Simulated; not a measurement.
# FeB2 (P1): convergence with ecutrho ratio

Aim: find how far ecutrho ratio must go before the results for FeB2 settle, at PBE. This setting moves, with any that are tied to it; all else stays.

Everything below comes from runs of the program. Logs are shortened: lines on timing, memory, paths and dates and some standing lists are left out, and cuts for length are marked.

**1. The cell of the first run**

The typed cell holds 3 atoms: a = 3.045 Å, b = 3.045 Å, c = 3.035 Å, α = 90.00°, β = 90.00°, γ = 120.00°.

The cell isn't the ideal one: atoms moved at random, drawn with an rms of 0.05 Å.

**2. With ecutrho ratio 4**

Contents of input.yaml:

```yaml
crystal:
  lattice:
    - [3.045, 0.0, 0.0]
    - [-1.5225, 2.6370473545, 0.0]
    - [0.0, 0.0, 3.035]
  atoms:
    - { symbol: Fe, position: [0.010854, 0.00803, -0.003546], spin: 3.0 }
    - { symbol: B, position: [0.649891, 0.323962, 0.502576] }
    - { symbol: B, position: [0.335509, 0.680325, 0.508137] }
hamiltonian:
  xc: pbe
  pseudopotentials: { kind: paw }
magnetization:
  spin_polarized: true
kpoints:
  mp_grid: { grid: [7, 7, 6] }
scf:
  occupations: { method: gaussian, width: 0.1 }
output:
  forces: true
  stress: true
  eigenvalues: true
basis:
  ecutrho_ratio: 4
```

Potentials or basis: built-in PAW.

Command:

```console
$ dft run input.yaml --threads 2 --pin off --max-ram 5632MiB --backend cpu --events-out ev --progress --plain --runs-dir out
```

Wall time 19 s (2 threads of Intel Xeon at 2.50GHz (Skylake/Cascade Lake), shared host); peak memory 0.44 GiB.

What came out:

- Free energy: -4792.3180 eV
- Pressure: -12.1 GPa
- Largest force: 0.579 eV/Å
- Band gap on the k mesh: none (metal or under the smearing width)
- Net moment: 2.17 μB per cell
- Absolute moment: 2.30 μB per cell
- Site moments: Fe +2.02; B +0.04 μB

**3. With ecutrho ratio 5**

Changes to input.yaml since step 2:

```diff
@@ -23,2 +23,2 @@
 basis:
-  ecutrho_ratio: 4
+  ecutrho_ratio: 5
```

Potentials or basis: built-in PAW.

Command:

```console
$ dft run input.yaml --threads 2 --pin off --max-ram 5632MiB --backend cpu --events-out ev --progress --plain --runs-dir out
```

It took 20 s on 2 threads of Intel Xeon at 2.50GHz (Skylake/Cascade Lake), shared host; peak memory 0.44 GiB.

What came out:

```yaml
Free_energy: -4792.3180 eV
Pressure: -12.1 GPa
Largest_force: 0.579 eV/Å
Band_gap_on_the_k_mesh: none (metal or under the smearing width)
Net_moment: 2.17 μB per cell
Absolute_moment: 2.30 μB per cell
Site_moments: Fe +2.02; B +0.04 μB
```

**4. With ecutrho ratio 6**

Changes to input.yaml since step 3:

```diff
@@ -23,2 +23,2 @@
 basis:
-  ecutrho_ratio: 5
+  ecutrho_ratio: 6
```

Command:

```console
$ dft run input.yaml --threads 2 --pin off --max-ram 5632MiB --backend cpu --events-out ev --progress --plain --runs-dir out
```

Wall time 22 s (2 threads of Intel Xeon at 2.50GHz (Skylake/Cascade Lake), shared host); peak memory 0.45 GiB.

What came out:

| Quantity | Value |
| --- | --- |
| Free energy | -4792.3180 eV |
| Pressure | -12.1 GPa |
| Largest force | 0.579 eV/Å |
| Band gap on the k mesh | none (metal or under the smearing width) |
| Net moment | 2.17 μB per cell |
| Absolute moment | 2.30 μB per cell |
| Site moments | Fe +2.02; B +0.04 μB |

**5. With ecutrho ratio 8**

Changes to input.yaml since step 4:

```diff
@@ -23,2 +23,2 @@
 basis:
-  ecutrho_ratio: 6
+  ecutrho_ratio: 8
```

Command:

```console
$ dft run input.yaml --threads 2 --pin off --max-ram 5632MiB --backend cpu --events-out ev --progress --plain --runs-dir out
```

Run time: 39 s. Hardware: 2 threads of Intel Xeon at 2.50GHz (Skylake/Cascade Lake), shared host; peak memory 0.46 GiB.

The run converged. Its results:

| Quantity | Value |
| --- | --- |
| Free energy | -4792.3180 eV |
| Pressure | -12.1 GPa |
| Largest force | 0.579 eV/Å |
| Band gap on the k mesh | none (metal or under the smearing width) |
| Net moment | 2.17 μB per cell |
| Absolute moment | 2.30 μB per cell |
| Site moments | Fe +2.02; B +0.04 μB |

**6. With ecutrho ratio 10**

Changes to input.yaml since step 5:

```diff
@@ -23,2 +23,2 @@
 basis:
-  ecutrho_ratio: 8
+  ecutrho_ratio: 10
```

Potentials or basis: built-in PAW.

Command:

```console
$ dft run input.yaml --threads 2 --pin off --max-ram 5632MiB --backend cpu --events-out ev --progress --plain --runs-dir out
```

Wall time 50 s (2 threads of Intel Xeon at 2.50GHz (Skylake/Cascade Lake), shared host); peak memory 0.49 GiB.

It converged, with:

* Free energy: -4792.3180 eV
* Pressure: -12.1 GPa
* Largest force: 0.579 eV/Å
* Band gap on the k mesh: none (metal or under the smearing width)
* Net moment: 2.17 μB per cell
* Absolute moment: 2.30 μB per cell
* Site moments: Fe +2.02; B +0.04 μB

**7. With ecutrho ratio 12**

Changes to input.yaml since step 6:

```diff
@@ -23,2 +23,2 @@
 basis:
-  ecutrho_ratio: 10
+  ecutrho_ratio: 12
```

Potentials or basis: built-in PAW.

Command:

```console
$ dft run input.yaml --threads 2 --pin off --max-ram 5632MiB --backend cpu --events-out ev --progress --plain --runs-dir out
```

What it wrote:

```text
Warning: RAYON_NUM_THREADS=2 ignored (pool sized by the plan → 2); use --threads N
Engine: dft, x86_64-unknown-linux-gnu
Pseudopotentials: kind: paw
Pseudopotential: Fe, paw, valence charge 16, recommended cutoff 420 eV (normal), Fe.paw
Pseudopotential: B, paw, valence charge 3, recommended cutoff 420 eV (normal), B.paw
Functional definition: PBE
  parameter kappa = 0.804
  parameter beta = 0.06672455060314922
  exchange = pbe_x(kappa = kappa, mu = beta*pi^2/3)
  correlation = pbe_c(beta = beta)
Crystal: 3 atoms, lattice volume = 24.370 Å³
Basis set: ecut = 420 eV, 467 PW (Γ), exchange–correlation on 72×72×72 points (8 copies of the dense FFT grid, shifted against one another)
Bands: 17, of which v1, the nominal top of the filled ones, is band 11 counted from 1 (10 counted from 0)
Symmetry: 1 space group operations
Space group: P1 (ITA 1), of the structure as read, at distance tolerance 2.9e-5 Å
Magnetic group: BNS 1.1 (UNI 1), of the structure as read, at distance tolerance 2.9e-5 Å
k-points: 148 of 294 (time reversal used)
Non-local potential: Fe, projectors of the file, l = 0: 3, l = 1: 2, l = 2: 3, l = 3: 1
Non-local potential: B, projectors of the file, l = 0: 2, l = 1: 2, l = 2: 1
PAW form: soft (Blöchl's): semilocal exchange-correlation on the pseudo side does not see the compensation charge
PAW one-centre angular grid: Fe, 590 points (default); XC on 64 Gauss nodes
PAW one-centre angular grid: B, 110 points (default); XC on 64 Gauss nodes
Initial density: superposition of atomic densities (chi_scale 0.1, normalization cell)
Starting moments: Σ|m| = 3 μB on 1 of 3 sites
Initial wavefunctions: pseudopotential atomic-orbital guess
Functional: x = pbe(κ = 0.804, μ = 0.2195149727645171), c = pbe(β = 0.06672455060314922)
SCF iter   1: F=—  HF=-4793.752087 eV  |F-HF|=—  |Δ(HF+E_count)|=         —  Δρ=9.56e-2 (↑5.93e-2 ↓9.56e-2)  dr2=6.70e0  dr2_m=1.73e-1  M=3.117 μB ∫|m|=3.212 μB  β_m=0.30  ethr=3.10e-3  ⟨swp⟩=4.1  Hψ=20775  notcnv=0
Mixer restart at iter 1: flushing history
preconditioner: auto → none  [metal: Δε(μ)=0.020 eV  Ē_g=10.386 eV  σ=0.100 eV  W_gap=0.11  n_scr=8 (ndim 8)  ℏωp=28.1 eV  f_vac=0.000  D(μ)=1.07/eV (n_scr^D=8)  sad-step TF]
SCF iter   2: F=—  HF=-4792.179269 eV  |F-HF|=—  |Δ(HF+E_count)|=    1.57e0  Δρ=4.52e-2 (↑3.78e-2 ↓4.52e-2)  dr2=1.70e0  dr2_m=1.42e-1  M=3.110 μB ∫|m|=3.223 μB  β_m=0.42  ethr=3.10e-3  ⟨swp⟩=2.6  Hψ=10687  notcnv=0  defer=304
SCF iter   3: F=—  HF=-4791.761562 eV  |F-HF|=—  |Δ(HF+E_count)|=   4.18e-1  Δρ=2.55e-2 (↑1.66e-2 ↓2.55e-2)  dr2=4.27e-2  dr2_m=8.43e-2  M=2.766 μB ∫|m|=2.891 μB  β_m=0.44  ethr=3.10e-3  ⟨swp⟩=2.3  Hψ=9456  notcnv=0  defer=318
SCF iter   4: F=—  HF=-4792.008053 eV  |F-HF|=—  |Δ(HF+E_count)|=   2.46e-1  Δρ=3.50e-2 (↑1.67e-2 ↓3.50e-2)  dr2=1.06e-1  dr2_m=1.42e-1  M=2.576 μB ∫|m|=2.704 μB  β_m=0.44  ethr=1.94e-4  ⟨swp⟩=2.3  Hψ=9003  notcnv=0  defer=316
SCF iter   5: F=-4791.926370 eV  HF=-4792.296127 eV  |F-HF|=3.70e-1  |Δ(HF+E_count)|=   2.88e-1  Δρ=3.07e-2 (↑3.07e-2 ↓9.71e-3)  dr2=3.82e-1  dr2_m=3.18e-2  M=2.648 μB ∫|m|=2.771 μB  β_m=0.44  ethr=1.94e-4  ⟨swp⟩=2.6  Hψ=10070  notcnv=0  defer=317
SCF iter   6: F=-4792.264011 eV  HF=-4792.332018 eV  |F-HF|=6.80e-2  |Δ(HF+E_count)|=   3.59e-2  Δρ=2.02e-2 (↑5.11e-3 ↓2.02e-2)  dr2=7.08e-2  dr2_m=3.22e-2  M=2.189 μB ∫|m|=2.323 μB  β_m=0.47  ethr=1.94e-4  ⟨swp⟩=2.0  Hψ=11837  notcnv=0  defer=309
SCF iter   7: F=-4792.315077 eV  HF=-4792.303572 eV  |F-HF|=1.15e-2  |Δ(HF+E_count)|=   2.84e-2  Δρ=3.56e-3 (↑3.56e-3 ↓2.47e-3)  dr2=5.29e-3  dr2_m=5.41e-4  M=2.160 μB ∫|m|=2.289 μB  β_m=0.56  ethr=1.94e-4  ⟨swp⟩=2.5  Hψ=8610  notcnv=0  defer=324
SCF iter   8: F=-4792.316375 eV  HF=-4792.315268 eV  |F-HF|=1.11e-3  |Δ(HF+E_count)|=   1.17e-2  Δρ=2.66e-3 (↑2.66e-3 ↓1.48e-3)  dr2=3.10e-3  dr2_m=1.97e-4  M=2.173 μB ∫|m|=2.301 μB  β_m=0.78  ethr=2.41e-5  ⟨swp⟩=2.3  Hψ=8335  notcnv=0  defer=256
SCF iter   9: F=-4792.317879 eV  HF=-4792.317859 eV  |F-HF|=2.04e-5  |Δ(HF+E_count)|=   2.59e-3  Δρ=6.26e-4 (↑6.26e-4 ↓3.82e-4)  dr2=1.67e-4  dr2_m=1.53e-5  M=2.168 μB ∫|m|=2.295 μB  β_m=0.79  ethr=1.41e-5  ⟨swp⟩=2.4  Hψ=7583  notcnv=0  defer=254
SCF iter  10: F=-4792.317971 eV  HF=-4792.317970 eV  |F-HF|=2.18e-7  |Δ(HF+E_count)|=   1.12e-4  Δρ=9.13e-5 (↑9.13e-5 ↓7.96e-5)  dr2=4.36e-6  dr2_m=4.61e-7  M=2.166 μB ∫|m|=2.293 μB  β_m=0.83  ethr=7.60e-7  ⟨swp⟩=2.4  Hψ=7690  notcnv=0  defer=258
SCF iter  11: F=-4792.317973 eV  HF=-4792.317973 eV  |F-HF|=7.39e-8  |Δ(HF+E_count)|=   2.92e-6  Δρ=2.98e-5 (↑1.47e-5 ↓2.98e-5)  dr2=1.52e-7  dr2_m=7.01e-8  M=2.166 μB ∫|m|=2.293 μB  β_m=0.91  ethr=1.98e-8  ⟨swp⟩=2.5  Hψ=8093  notcnv=0  defer=258
SCF iter  12: F=-4792.317973 eV  HF=-4792.317973 eV  |F-HF|=8.88e-9  |Δ(HF+E_count)|=   2.92e-8  Δρ=1.17e-5 (↑1.17e-5 ↓9.45e-6)  dr2=1.30e-8  dr2_m=2.19e-8  M=2.166 μB ∫|m|=2.293 μB  β_m=0.86  ethr=6.91e-10  ⟨swp⟩=2.1  Hψ=7050  notcnv=0  defer=258
SCF iter  13: F=-4792.317973 eV  HF=-4792.317973 eV  |F-HF|=6.56e-10  |Δ(HF+E_count)|=  1.21e-10  Δρ=2.87e-6 (↑1.49e-6 ↓2.87e-6)  dr2=1.71e-9  dr2_m=5.88e-10  M=2.166 μB ∫|m|=2.293 μB  ethr=5.93e-11  ⟨swp⟩=5.4  Hψ=18724  notcnv=0
SCF 1 converged in 13 iterations: F = -4792.317973 eV  dr2 = 1.71e-9
at 1 of the mixer's solves, the last at iteration 4, it left a direction of its history that read negative out of its fit and stepped the other way along it
SCF converged after 13 iterations
Magnetization: 2.1663 μB (12.0831 up, 9.9169 down)
Absolute magnetization: 2.2956 μB (∫|ρ↑−ρ↓|, with the PAW one-centre terms)
Spin contamination: 0.0415 ħ² per cell (⟨S²⟩ above its minimum at these occupations)
Per-site moments (μB) at R_I (Å): [(2.0238003674898573, 0.9303388916558103), (0.0359017260021327, 0.7002336810750968), (0.035719464566845396, 0.7002336810750968)]
Free energy (F): -4792.317973 eV
Harris-Foulkes:  -4792.317973 eV  (|F-HF|=6.56e-10)
Internal energy: -4792.307717 eV  (E = F + TS)
E sigma→0 (E₀):  -4792.312845 eV
Entropy (-TS):   -0.010256 eV (-3.419 meV/atom)
Fermi energy:    15.389389 eV
--- Per-component energies (eV) ---
  E_band       = -227.548600
  E_kinetic    = 446.830554
  E_local      = -2569.342364  (includes V_loc(G=0)·N_el)
  E_nonlocal   = 243.084868
  E_hartree    = 1091.931742
  E_xc         = -181.826602
  E_vxc        = -227.715882  (∫ρ·V_xc dr)
  E_paw        = -1523.774325  (= ΣΔE_a)
  E_vpaw       = -304.268636  (= ΣTr[D̂ρ^β])
  E_aug_tail   = -0.000014  (compensation charges beyond the density's cutoff)
  E_ewald      = -2299.211574
  E_smearing   = -0.010256  (= −TS)
  E_closure    = -0.000000  (closes the sum)
  Σ components = -4792.317973   (vs F -4792.317973, Δ=0.00e0)
--- Forces (eV/Å), atoms counted from 1 ---
  atom   1  Fe    -0.16020072    -0.03889493     0.17659551
  atom   2  B      0.16809456     0.55376533    -0.00732730
  atom   3  B     -0.00789716    -0.51487902    -0.16930797
  max |Σ_I F_I| component: 3.98e-5 eV/Å
--- Stress (GPa, compression-positive) ---
      -15.286904      -0.289731      -0.241671
       -0.289744     -11.627110      -0.021072
       -0.241675      -0.021073      -9.296234
  P = ⅓ Tr σ = -12.0701 GPa (-120.701 kbar)
--- Band table (eV; the first three rows and the last of 296) ---
  k-point 0 ↑: bands = ["-73.3876", "-39.5987", "-39.3878", "-39.3291", "0.8326", "10.8522", "10.9910", "11.1816", "12.9463", "13.1298", "13.2063", "15.9998", "16.6717", "19.5123", "20.5257", "22.1008", "22.1488"]
  k-point 1 ↑: bands = ["-73.3870", "-39.6070", "-39.3871", "-39.3284", "1.2061", "9.9868", "11.1078", "11.4134", "12.7095", "12.8476", "12.8832", "15.6532", "16.3510", "20.2826", "21.2519", "22.0482", "24.1586"]
  k-point 2 ↑: bands = ["-73.3860", "-39.6236", "-39.3856", "-39.3270", "2.2124", "7.7491", "11.7776", "11.9955", "12.1978", "12.3746", "13.0041", "14.7804", "15.5736", "21.8613", "21.9656", "22.9260", "25.2173"]
  k-point 147 ↓: bands = ["-70.9881", "-37.2207", "-37.0925", "-37.0436", "3.7641", "8.0585", "9.9920", "11.5028", "13.3352", "14.6182", "15.8283", "15.9023", "17.6143", "20.4426", "22.4016", "25.0967", "25.7316"]
```

Run time: 39 s. Hardware: 2 threads of Intel Xeon at 2.50GHz (Skylake/Cascade Lake), shared host; peak memory 0.49 GiB.

What came out:

- Free energy: -4792.3180 eV
- Pressure: -12.1 GPa
- Largest force: 0.579 eV/Å
- Band gap on the k mesh: none (metal or under the smearing width)
- Net moment: 2.17 μB per cell
- Absolute moment: 2.30 μB per cell
- Site moments: Fe +2.02; B +0.04 μB

**8. Result**

```csv
ecutrho ratio,"energy less the tightest run, at zero smearing (meV/atom)",SCF cycles,CPU time (s),peak memory (GiB)
4,-0.01,13,35,0.44
5,0.00,13,36,0.44
6,0.00,13,38,0.45
8,0.00,13,41,0.46
10,0.00,13,42,0.49
12,0.00,13,41,0.49
```

Against the tightest run, the energy stays within 1 meV/atom from 4 on. The tightest run that finished is the yardstick and may itself not be fully converged.

Caveats: a cell with one magnetic atom can't hold antiferromagnetic order, which such compounds often take.
